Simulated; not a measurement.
**ZrTaC2 under changes of volume**

One of the cells (12.005 Å³/atom); the others are scaled copies at fixed shape and fractional positions:

```xyz
4
Lattice="1.6163 0.9332 5.3065 -1.6163 0.9332 5.3065 0.0000 -1.8663 5.3065" Properties=species:S:1:pos:R:3 pbc="T T T"
Ta    0.0000    0.0000    7.9597
Zr    0.0000    0.0000    0.0000
C     0.0000    0.0000    3.9047
C     0.0000    0.0000   12.0148
```

The cell comes from a database or a generator and needn't be the stable form of this composition.

```yaml
Program: an electronic-structure code
Functional: PBEsol
Potentials_or_basis: built-in PAW
Cutoff: "420 eV (not typed: the program's choice for these potentials)"
k_mesh: 10 × 10 × 10
Occupations: fermi-dirac, width 0.05 eV
Spin: no spin polarisation
```

```tsv
volume (Å³/atom)	energy over the lowest point (meV/atom)	pressure (GPa)	largest force (eV/Å)
11.285	17.15	12.5	0.117
11.525	3.69	5.6	0.074
11.765	0.00	-0.6	0.034
12.005	5.11	-6.1	0.004
12.245	?	?	?
12.485	38.30	-15.7	0.071
12.725	64.87	-19.7	0.101
```

**Question.** What does the run at 12.245 Å³/atom give?

**Answer.** Energy over the lowest point 18.14 meV/atom; pressure -11.1 GPa; largest force 0.039 eV/Å.

Worked out: A Birch-Murnaghan fit of order 3 (a polynomial in V^(-2/3)) to the other rows has its minimum at 11.74 Å³/atom with B0 = V·E''(V) = 290 GPa and B' = 4.2 at fixed shape and positions, which overstates the stiffness. It gives 18.14 meV/atom at 12.245 Å³/atom, against the run's 18.14, and -dE/dV = -11.2 GPa, against -11.1.

Energies are extrapolated to zero smearing.

Caveats: the PAW data sets come from PBE, with cores solved anew for the run's functional, which leaves a small shift of forces and pressure.

Run times: 7 timed runs behind this (PBEsol single point; inputs of 4 atoms) needed 3.6 to 6 s of wall time each (median 4 s), on one thread of Intel Xeon at 2.3 GHz. Launch command: `dft run input.yaml --threads 1 --pin off --max-ram 3584MiB --backend cpu --events-out ev --progress --plain --runs-dir out`. The hosts were shared with other jobs. The program was a development build.
